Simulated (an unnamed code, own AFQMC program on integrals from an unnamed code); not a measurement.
# AuSiH3 (singlet): AFQMC on the coupled-cluster ladder at distance Au1–Si2 = 7.635 Å, def2-SVP

How near does AFQMC come to the top of the ladder for AuSiH3 (singlet)?

Method: def2-SVP, frozen cores; program: unnamed code, Gaussian basis, and an in-house AFQMC program on its integrals; all values are calculated.

The runs, in order: PBE (unrestricted); CCSD(T) on RHF; r2SCAN (unrestricted); PBE0 (unrestricted); CCSDT(Q) on RHF; B3LYP (unrestricted); wB97M-V (unrestricted); B2PLYP (unrestricted); Phaseless AFQMC, CISD trial on RHF; Phaseless AFQMC, single-determinant trial on RHF; UHF; CCSD(T) on UHF; CCSDT(Q) on UHF; Phaseless AFQMC, CISD trial on UHF.

1 further run of the same task is left out (it didn't finish).

## 1. The geometry

The geometry derives from a PBE0/def2-TZVP stationary point (not a proven minimum). One bond is set to the value named and the two fragments are kept rigid. No spin-orbit coupling is included. Elements past krypton take def2 core potentials.

5 atoms, charge 0, spin multiplicity 1.

Atoms are counted from 1 here; the program's logs count them from 0.

Bond lengths: Si2–H3 1.487 Å, Si2–H4 1.487 Å, Si2–H5 1.487 Å. Angles: H3–Si2–H4 109.2°, H3–Si2–H5 109.2°, H4–Si2–H5 109.2°.

## 2. PBE (unrestricted)

Contents of in.yaml:

```yaml
crystal:
  periodic: [false, false, false]
  atoms:
    - {symbol: Au, position_ang: [-6.409698, 0.041214, 0.035940]}
    - {symbol: Si, position_ang: [1.225024, -0.007877, -0.006869]}
    - {symbol: H, position_ang: [1.719258, -1.410003, -0.004577]}
    - {symbol: H, position_ang: [1.739528, 0.692716, 1.199234]}
    - {symbol: H, position_ang: [1.725886, 0.683948, -1.223726]}
basis:
  gaussian: {orbitals: def2-SVP}
magnetization: {spin_polarized: true, initial_magnetization: 0}
hamiltonian: {xc: {name: PBE}}
output: {orbitals: {seedname: orbitals}}
```

Started as:

```bash
> dft run in.yaml --threads 1 --pin off --events-out ev --progress --plain --max-ram 5632MiB --backend cpu
```

Standard output:

```text
Functional definition: PBE
  name "PBE"
  cite "Perdew, Burke & Ernzerhof, Phys. Rev. Lett. 77, 3865 (1996) doi:10.1103/PhysRevLett.77.3865"
  parent pbe
  parameter kappa = 0.804
  parameter beta = 0.06672455060314922
  exchange = pbe_x(kappa = kappa, mu = beta*pi^2/3)
  correlation = pbe_c(beta = beta)
690 factors; their error is unknown
mean field evaluation 1: about -11602.7823 eV, gradient 2.4e1 eV
mean field evaluation 2: about -10690.5450 eV, gradient 1.7e2 eV
mean field evaluation 4: about -11604.1300 eV, gradient 1.6e1 eV
mean field evaluation 8: about -11604.8820 eV, gradient 1.4e1 eV
mean field evaluation 16: about -11610.8529 eV, gradient 4.0e-4 eV
mean field evaluation 32: about -11611.4388 eV, gradient 1.1e-5 eV
mean field evaluation 64: about -11581.0069 eV, gradient 3.2e1 eV
mean field evaluation 96: about -11611.4388 eV, gradient 6.2e-7 eV
mean field evaluation 128: about -11609.6506 eV, gradient 1.9e-2 eV
mean field evaluation 160: about -11611.3124 eV, gradient 1.4e0 eV
mean field -11611.43878924 eV, -426.7125049888 hartree, gradient 1.1e-5 eV, S^2 1.002243; 12 other end points of the search recorded, 0 dependent functions left out
reference -11611.43884363 eV, -426.7125069876 hartree; 18, 18 occupied and 47, 47 virtual orbitals, 690 factors
Total energy: -11611.43884363 eV, -426.7125069876 hartree
```

Wall time 9 s (1 thread of AMD EPYC 7R13 (Zen 3), shared host); peak memory 1.7 GiB.

From the report: ⟨S²⟩ of the determinant 1.002 (pure singlet: 0.00). The determinant is far from a pure spin state, so its energy mixes those of several spin states (harmless only where they are near-degenerate, as at dissociation).

## 3. CCSD(T) on RHF

Changes to in.yaml since step 2:

```diff
@@ -10,4 +10,3 @@
   gaussian: {orbitals: def2-SVP}
-magnetization: {spin_polarized: true, initial_magnetization: 0}
-hamiltonian: {xc: {name: PBE}}
-output: {orbitals: {seedname: orbitals}}
+magnetization: {spin_polarized: false}
+correlation: {method: ccsd_t, electrons: outside_noble_gas, hamiltonian_folder: ham}
```

Started as:

```bash
> dft run in.yaml --threads 1 --pin off --events-out ev --progress --plain --max-ram 16896MiB --backend cuda --devices 0, --max-vram 18GiB
```

Standard output (excerpt; [...] marks lines left out):

```text
Functional definition: HF
  name "HF"
  cite "Fock, Z. Phys. 61, 126 (1930) doi:10.1007/BF01340294"
  parent pbe
[...]
651 factors; integrals over basis functions are off by at most 9.8e-4 eV
[...]
mean field -11569.94193724 eV, -425.1875238052 hartree, gradient 2.1e-6 eV, S^2 0.000000; 5 other end points of the search recorded, 0 dependent functions left out; unrestricted orbitals would lower it
[...]
determinant -11569.94193724 eV, -425.1875238052 hartree, with singles and doubles -11582.01445900 eV, -425.6311807968 hartree
determinant -11569.87570979 eV, -425.1850899913 hartree, with singles and doubles -11581.99355165 eV, -425.6304124659 hartree
determinant -11567.46465976 eV, -425.0964855370 hartree, with no singles and doubles
determinant -11559.05462671 eV, -424.7874225229 hartree, with no singles and doubles
determinant -11569.94193724 eV, -425.1875238052 hartree, with singles and doubles -11582.48503826 eV, -425.6484742657 hartree
determinant -11569.87570979 eV, -425.1850899913 hartree, with singles and doubles -11582.47666050 eV, -425.6481663889 hartree
[...]
unrestricted determinant -11573.51525009 eV, -425.3188406305 hartree, S^2 1.0062
9 core orbitals not correlated: weight in the atoms' cores, before any rotation towards them, 1.000 or more for the frozen orbitals, at most 0.000 for the correlated occupied ones
reference -11569.94193724 eV, -425.1875238052 hartree; 9, 9 occupied and 47, 47 virtual orbitals, 651 factors
second order -12.71781816 eV of doubles, -0.00000000 eV of singles
cycle   1  -10.49908744 eV  change    -1.7e0 eV  update   1.6e-1
[...]
cycle  17  -12.54311006 eV  change   -6.0e-6 eV  update   2.3e-6
perturbative correction -1.32113761 eV, -0.0485509117 hartree
WARN: these amplitudes may be one of several solutions (largest doubles amplitude 0.77, level shift 7.91 eV)
Total energy: -11583.80618491 eV, -425.6970255095 hartree
```

It took 13 s on 1 × NVIDIA H100 80GB HBM3 with 1 thread of AMD EPYC 7R13 (Zen 3), shared host; peak host memory 1.7 GiB.

From the report: correlation -13.8642 eV; T1 0.031; largest double amplitude 0.77. The report flags that the cluster equations may have other roots.

This run also writes the integrals to the folder ham.

## 4. r2SCAN (unrestricted)

Changes to in.yaml since step 3:

```diff
@@ -10,3 +10,3 @@
   gaussian: {orbitals: def2-SVP}
-magnetization: {spin_polarized: false}
-correlation: {method: ccsd_t, electrons: outside_noble_gas, hamiltonian_folder: ham}
+magnetization: {spin_polarized: true, initial_magnetization: 0}
+hamiltonian: {xc: {name: r2SCAN}}
```

Started as:

```bash
> dft run in.yaml --threads 1 --pin off --events-out ev --progress --plain --max-ram 5632MiB --backend cpu
```

Standard output (excerpt; [...] marks lines left out):

```text
Functional definition: r2SCAN
  name "r2SCAN"
  cite "Furness, Kaplan, Ning, Perdew & Sun, J. Phys. Chem. Lett. 11, 8208 (2020) doi:10.1021/acs.jpclett.0c02405"
  cite "Furness, Kaplan, Ning, Perdew & Sun, J. Phys. Chem. Lett. 11, 9248 (2020) doi:10.1021/acs.jpclett.0c03077"
  parent r2scan
[...]
690 factors; their error is unknown
[...]
mean field -11615.42351675 eV, -426.8589410236 hartree, gradient 7.2e-6 eV, S^2 1.007041; 9 other end points of the search recorded, 0 dependent functions left out
reference -11615.42353874 eV, -426.8589418320 hartree; 18, 18 occupied and 47, 47 virtual orbitals, 690 factors
Total energy: -11615.42353874 eV, -426.8589418320 hartree
```

It took 15 s on 1 thread of AMD EPYC 7R13 (Zen 3), shared host; peak memory 1.7 GiB.

From the report: ⟨S²⟩ of the determinant 1.007 (pure singlet: 0.00). The determinant is far from a pure spin state, so its energy mixes those of several spin states (harmless only where they are near-degenerate, as at dissociation).

## 5. PBE0 (unrestricted)

Changes to in.yaml since step 4:

```diff
@@ -11,2 +11,3 @@
 magnetization: {spin_polarized: true, initial_magnetization: 0}
-hamiltonian: {xc: {name: r2SCAN}}
+hamiltonian: {xc: {name: PBE0}}
+output: {orbitals: {seedname: orbitals}}
```

Same command.

Standard output (excerpt; [...] marks lines left out):

```text
Functional definition: PBE0
  name "PBE0"
  cite "Adamo & Barone, J. Chem. Phys. 110, 6158 (1999) doi:10.1063/1.478522"
  cite "Perdew, Burke & Ernzerhof, Phys. Rev. Lett. 77, 3865 (1996) doi:10.1103/PhysRevLett.77.3865"
  parent pbe
[...]
651 factors; integrals over basis functions are off by at most 9.8e-4 eV
[...]
mean field -11611.18229357 eV, -426.7030789465 hartree, gradient 7.0e-5 eV, S^2 1.003514; 6 other end points of the search recorded, 0 dependent functions left out
reference -11611.18233423 eV, -426.7030804409 hartree; 18, 18 occupied and 47, 47 virtual orbitals, 651 factors
Total energy: -11611.18233423 eV, -426.7030804409 hartree
```

Run time: 6 s. Hardware: 1 thread of AMD EPYC 7R13 (Zen 3), shared host; peak memory 1.7 GiB.

From the report: ⟨S²⟩ of the determinant 1.004 (pure singlet: 0.00). The determinant is far from a pure spin state, so its energy mixes those of several spin states (harmless only where they are near-degenerate, as at dissociation).

## 6. CCSDT(Q) on RHF

Changes to in.yaml since step 5:

```diff
@@ -10,4 +10,3 @@
   gaussian: {orbitals: def2-SVP}
-magnetization: {spin_polarized: true, initial_magnetization: 0}
-hamiltonian: {xc: {name: PBE0}}
-output: {orbitals: {seedname: orbitals}}
+magnetization: {spin_polarized: false}
+correlation: {method: ccsdt_q, electrons: outside_noble_gas}
```

Started as:

```bash
> dft run in.yaml --threads 1 --pin off --events-out ev --progress --plain --max-ram 16896MiB --backend cuda --devices 0, --max-vram 18GiB
```

Standard output (excerpt; [...] marks lines left out):

```text
Functional definition: HF
  name "HF"
  cite "Fock, Z. Phys. 61, 126 (1930) doi:10.1007/BF01340294"
  parent pbe
[...]
1066 factors; integrals over basis functions are off by at most 2.0e-7 eV
[...]
mean field -11569.94194758 eV, -425.1875241851 hartree, gradient 2.1e-6 eV, S^2 0.000000; 5 other end points of the search recorded, 0 dependent functions left out; unrestricted orbitals would lower it
determinant -11569.94194758 eV, -425.1875241851 hartree, with singles and doubles -11582.01448193 eV, -425.6311816394 hartree
determinant -11569.87572220 eV, -425.1850904474 hartree, with singles and doubles -11581.99357596 eV, -425.6304133592 hartree
determinant -11567.46466298 eV, -425.0964856552 hartree, with no singles and doubles
determinant -11559.05461118 eV, -424.7874219522 hartree, with no singles and doubles
determinant -11569.94194758 eV, -425.1875241851 hartree, with singles and doubles -11582.48506418 eV, -425.6484752182 hartree
determinant -11569.87572220 eV, -425.1850904474 hartree, with singles and doubles -11582.47668638 eV, -425.6481673398 hartree
[...]
unrestricted determinant -11573.51526804 eV, -425.3188412899 hartree, S^2 1.0062
9 core orbitals not correlated: weight in the atoms' cores, before any rotation towards them, 1.000 or more for the frozen orbitals, at most 0.000 for the correlated occupied ones
reference -11569.94194758 eV, -425.1875241851 hartree; 9, 9 occupied and 47, 47 virtual orbitals, 1066 factors
second order -12.71790126 eV of doubles, -0.00000000 eV of singles
cycle   1  -10.49910938 eV  change    -1.7e0 eV  update   1.7e-1
[...]
cycle  25  -13.48581014 eV  change    1.0e-6 eV  update   1.3e-7
perturbative correction -0.09419730 eV, -0.0034616869 hartree
WARN: these amplitudes may be one of several solutions (largest doubles amplitude 0.98, level shift 7.91 eV)
Total energy: -11583.52195502 eV, -425.6865802538 hartree
```

It took 20 s on 1 × NVIDIA H100 80GB HBM3 with 1 thread of AMD EPYC 7R13 (Zen 3), shared host; peak host memory 1.7 GiB.

From the report: correlation -13.5800 eV; T1 0.030; largest double amplitude 0.98. The report flags that the cluster equations may have other roots.

## 7. B3LYP (unrestricted)

Changes to in.yaml since step 6:

```diff
@@ -10,3 +10,3 @@
   gaussian: {orbitals: def2-SVP}
-magnetization: {spin_polarized: false}
-correlation: {method: ccsdt_q, electrons: outside_noble_gas}
+magnetization: {spin_polarized: true, initial_magnetization: 0}
+hamiltonian: {xc: {name: B3LYP}}
```

Started as:

```bash
> dft run in.yaml --threads 1 --pin off --events-out ev --progress --plain --max-ram 5632MiB --backend cpu
```

Standard output (excerpt; [...] marks lines left out):

```text
Functional definition: B3LYP
  name "B3LYP"
  cite "Stephens, Devlin, Chabalowski & Frisch, J. Phys. Chem. 98, 11623 (1994) doi:10.1021/j100096a001"
  cite "Becke, Phys. Rev. A 38, 3098 (1988) doi:10.1103/PhysRevA.38.3098"
  cite "Lee, Yang & Parr, Phys. Rev. B 37, 785 (1988) doi:10.1103/PhysRevB.37.785"
  cite "Vosko, Wilk & Nusair, Can. J. Phys. 58, 1200 (1980) doi:10.1139/p80-159"
[...]
651 factors; integrals over basis functions are off by at most 9.8e-4 eV
[...]
mean field -11616.90081248 eV, -426.9132306404 hartree, gradient 3.5e-5 eV, S^2 1.001995; 5 other end points of the search recorded, 0 dependent functions left out
reference -11616.90112029 eV, -426.9132419523 hartree; 18, 18 occupied and 47, 47 virtual orbitals, 651 factors
Total energy: -11616.90112029 eV, -426.9132419523 hartree
```

It took 5.5 s on 1 thread of AMD EPYC 7R13 (Zen 3), shared host; peak memory 1.7 GiB.

From the report: ⟨S²⟩ of the determinant 1.002 (pure singlet: 0.00). The determinant is far from a pure spin state, so its energy mixes those of several spin states (harmless only where they are near-degenerate, as at dissociation).

## 8. wB97M-V (unrestricted)

Changes to in.yaml since step 7:

```diff
@@ -11,2 +11,3 @@
 magnetization: {spin_polarized: true, initial_magnetization: 0}
-hamiltonian: {xc: {name: B3LYP}}
+hamiltonian: {xc: {name: wB97M-V}}
+output: {orbitals: {seedname: orbitals}}
```

Same command.

Standard output (excerpt; [...] marks lines left out):

```text
Functional definition: wB97M-V
  name "wB97M-V"
  cite "Mardirossian & Head-Gordon, J. Chem. Phys. 144, 214110 (2016) doi:10.1063/1.4952647"
  cite "Becke, J. Chem. Phys. 107, 8554 (1997) doi:10.1063/1.475007"
  cite "Vydrov & Van Voorhis, J. Chem. Phys. 133, 244103 (2010) doi:10.1063/1.3521275"
  # Of w^i u^j: cxij and so on, Table III.
[...]
  gx(w, u) = 1 - cx + cx01*u + cx10*w
  gss(w, u) = css00 + css04*u^4 + css10*w + css20*w^2 + css43*w^4*u^3
  gos(w, u) = cos00 + cos10*w + (cos20 + cos21*u)*w^2 + (cos60 + cos61*u)*w^6
[...]
      + integral(e_c_pw_mod_opposite_spin*gos(b97_w_opposite, b97_u_opposite)) + vv10(b, c)
651 factors; integrals over basis functions are off by at most 9.8e-4 eV
212 factors; integrals over basis functions are off by at most 1.8e-5 eV
[...]
mean field -11611.22707999 eV, -426.7047248171 hartree, gradient 1.2e-5 eV, S^2 1.000881; 6 other end points of the search recorded, 0 dependent functions left out
reference -11611.22713490 eV, -426.7047268352 hartree; 18, 18 occupied and 47, 47 virtual orbitals, 651 factors
Total energy: -11611.22713490 eV, -426.7047268352 hartree
```

Run time: 17 s. Hardware: 1 thread of AMD EPYC 7R13 (Zen 3), shared host; peak memory 1.7 GiB.

From the report: ⟨S²⟩ of the determinant 1.001 (pure singlet: 0.00). The determinant is far from a pure spin state, so its energy mixes those of several spin states (harmless only where they are near-degenerate, as at dissociation).

## 9. B2PLYP (unrestricted)

Changes to in.yaml since step 8:

```diff
@@ -11,3 +11,3 @@
 magnetization: {spin_polarized: true, initial_magnetization: 0}
-hamiltonian: {xc: {name: wB97M-V}}
-output: {orbitals: {seedname: orbitals}}
+hamiltonian: {xc: {name: B2PLYP}}
+correlation: {electrons: outside_noble_gas}
```

The command is unchanged.

Standard output (excerpt; [...] marks lines left out):

```text
Functional definition: B2PLYP
  name "B2PLYP"
  cite "Grimme, J. Chem. Phys. 124, 034108 (2006) doi:10.1063/1.2148954"
  cite "Becke, Phys. Rev. A 38, 3098 (1988) doi:10.1103/PhysRevA.38.3098"
  cite "Lee, Yang & Parr, Phys. Rev. B 37, 785 (1988) doi:10.1103/PhysRevB.37.785"
[...]
651 factors; integrals over basis functions are off by at most 9.8e-4 eV
[...]
mean field -11601.54195568 eV, -426.3488030638 hartree, gradient 1.5e-6 eV, S^2 1.002984; 5 other end points of the search recorded, 0 dependent functions left out
9 core orbitals not correlated: weight in the atoms' cores, before any rotation towards them, 1.000 or more for the frozen orbitals, at most 0.000 for the correlated occupied ones
reference -11601.54214874 eV, -426.3488101585 hartree; 9, 9 occupied and 47, 47 virtual orbitals, 651 factors
second order -11.29000401 eV of doubles, -0.00000000 eV of singles
Total energy: -11604.59044982 eV, -426.4608331571 hartree
```

It took 7 s on 1 thread of AMD EPYC 7R13 (Zen 3), shared host; peak memory 1.7 GiB.

From the report: ⟨S²⟩ of the determinant 1.003 (pure singlet: 0.00). The determinant is far from a pure spin state, so its energy mixes those of several spin states (harmless only where they are near-degenerate, as at dissociation).

## 10. Phaseless AFQMC, CISD trial on RHF

It reads the integrals that the CCSD(T) run on this determinant wrote.

Started as:

```bash
> afqmc ham --method phaseless --trial cisd --walkers 4000 --populations 20 --least-time 60 --time-step 0.005 --steps-per-block 50 --equilibration-blocks 40 --max-blocks 4000 --target-error 0.00051 --factor-cut 1e-05 --seed 5157 --release-times 0.24,0.6,1.2,1.8,2.6 --release-step 0.04 --release-every 4 --taylor-order 6
```

Standard output:

```text
orbitals 56  electrons 9 9  factors 417 of 651
reference energy -425.18752381 Eh
CCSD correlation -0.46095067 Eh in 14 cycles, weight of the determinant in the CISD state 0.5617
energy of the start -425.648418 Eh
 block  time / (1/Eh)  mean weight  energy / Eh
     1     0.250  0.9998  -425.634669
     2     0.500  0.9999  -425.638468
     3     0.750  1.0000  -425.642723
     4     1.000  1.0000  -425.647779
     5     1.250  0.9998  -425.651492
     6     1.500  1.0000  -425.654200
     7     1.750  1.0000  -425.657085
     8     2.000  0.9999  -425.660083
     9     2.250  0.9999  -425.659763
    10     2.500  1.0001  -425.661240
    11     2.750  0.9996  -425.662861
    16     4.000  1.0002  -425.670340
    21     5.250  0.9999  -425.671364
    26     6.500  0.9999  -425.674191
    31     7.750  0.9998  -425.674954
    36     9.000  0.9998  -425.680087
    41    10.250  0.9999  -425.679343
    46    11.500  1.0005  -425.681000
    51    12.750  0.9999  -425.683177
    56    14.000  1.0002  -425.680203
    61    15.250  1.0002  -425.676219
    66    16.500  1.0000  -425.680779
    71    17.750  1.0001  -425.682080
    76    19.000  0.9998  -425.674488
    81    20.250  1.0001  -425.679980
    86    21.500  0.9996  -425.678270
    91    22.750  1.0003  -425.679409
    96    24.000  0.9999  -425.676659
   101    25.250  1.0001  -425.684002
   106    26.500  0.9998  -425.676552
   111    27.750  0.9999  -425.680669
   116    29.000  0.9998  -425.677451
   121    30.250  1.0001  -425.676031
   126    31.500  1.0000  -425.678233
   131    32.750  0.9997  -425.672171
   136    34.000  0.9998  -425.679786
   141    35.250  1.0001  -425.675513
   146    36.500  1.0000  -425.678115
   151    37.750  1.0006  -425.679187
   156    39.000  0.9993  -425.676384
   161    40.250  0.9997  -425.681300
   166    41.500  1.0000  -425.679086
   171    42.750  1.0000  -425.681346
   176    44.000  0.9999  -425.676911
   181    45.250  1.0000  -425.679494
   186    46.500  1.0001  -425.679778
   191    47.750  1.0002  -425.677675
   196    49.000  1.0001  -425.671000
   201    50.250  1.0003  -425.679942
   206    51.500  1.0003  -425.680164
error from the spread of 20 populations
released: time / (1/Eh)  energy / Eh  error  mean overlap
  0.24  -425.679237  0.000453  0.9987
  0.60  -425.680022  0.000311  0.9978
  1.20  -425.680400  0.000533  0.9927
  1.80  -425.680267  0.000961  0.9939
  2.60  -425.682237  0.000922  0.9826
energy -425.679154 +/- 0.000462 Eh
```

Hardware: 1 × NVIDIA H100 80GB HBM3 with 2 threads of AMD EPYC 7R13 (Zen 3), shared host.

Energy -11583.3199 ± 0.0126 eV. Caveats: constraint bias not in the error; other roots.

## 11. Phaseless AFQMC, single-determinant trial on RHF

It reads the integrals that the CCSD(T) run on this determinant wrote.

Started as:

```bash
> afqmc ham --method phaseless --trial hf --walkers 4000 --populations 20 --least-time 40 --time-step 0.005 --steps-per-block 20 --equilibration-blocks 160 --max-blocks 4000 --target-error 0.00255 --factor-cut 1e-05 --seed 733 --taylor-order 6
```

Standard output:

```text
orbitals 56  electrons 9 9  factors 417 of 651
reference energy -425.18752381 Eh
CCSD correlation -0.46095067 Eh in 14 cycles, weight of the determinant in the CISD state 0.5617
energy of the start -425.187524 Eh
 block  time / (1/Eh)  mean weight  energy / Eh
     1     0.100  1.0021  -425.290308
     2     0.200  1.0024  -425.362237
     3     0.300  1.0033  -425.411123
     4     0.400  1.0024  -425.449279
     5     0.500  1.0024  -425.479189
     6     0.600  1.0020  -425.495768
     7     0.700  1.0015  -425.509883
     8     0.800  1.0009  -425.518890
     9     0.900  1.0011  -425.530670
    10     1.000  1.0010  -425.541550
    13     1.300  1.0003  -425.566634
    19     1.900  0.9999  -425.585925
    25     2.500  0.9999  -425.590869
    31     3.100  1.0004  -425.608662
    37     3.700  0.9998  -425.608474
    43     4.300  1.0001  -425.613956
    49     4.900  1.0002  -425.613191
    55     5.500  1.0005  -425.624351
    61     6.100  0.9998  -425.625981
    67     6.700  1.0000  -425.632797
    73     7.300  1.0005  -425.635726
    79     7.900  0.9996  -425.629712
    85     8.500  0.9999  -425.629882
    91     9.100  1.0004  -425.619095
    97     9.700  1.0001  -425.618833
   103    10.300  0.9994  -425.621091
   109    10.900  0.9999  -425.616838
   115    11.500  0.9999  -425.615401
   121    12.100  0.9998  -425.621708
   127    12.700  0.9998  -425.625225
   133    13.300  1.0002  -425.623138
   139    13.900  1.0004  -425.622017
   145    14.500  1.0007  -425.624498
   151    15.100  0.9999  -425.624897
   157    15.700  0.9998  -425.624838
   163    16.300  0.9996  -425.632558
   169    16.900  0.9996  -425.610750
   175    17.500  0.9999  -425.624912
   181    18.100  0.9999  -425.628375
   187    18.700  0.9999  -425.626609
   193    19.300  0.9993  -425.618061
   199    19.900  1.0001  -425.633822
   205    20.500  1.0001  -425.637847
   211    21.100  1.0006  -425.632641
   217    21.700  0.9997  -425.625922
   223    22.300  0.9998  -425.620569
   229    22.900  1.0001  -425.628263
   235    23.500  1.0003  -425.624195
error from the spread of 20 populations
energy -425.625619 +/- 0.002334 Eh
```

Hardware: 1 × NVIDIA H100 80GB HBM3 with 2 threads of AMD EPYC 7R13 (Zen 3), shared host.

Energy -11581.8631 ± 0.0635 eV. Caveats: constraint bias not in the error; other roots.

(Continued in part 2 of 2.)
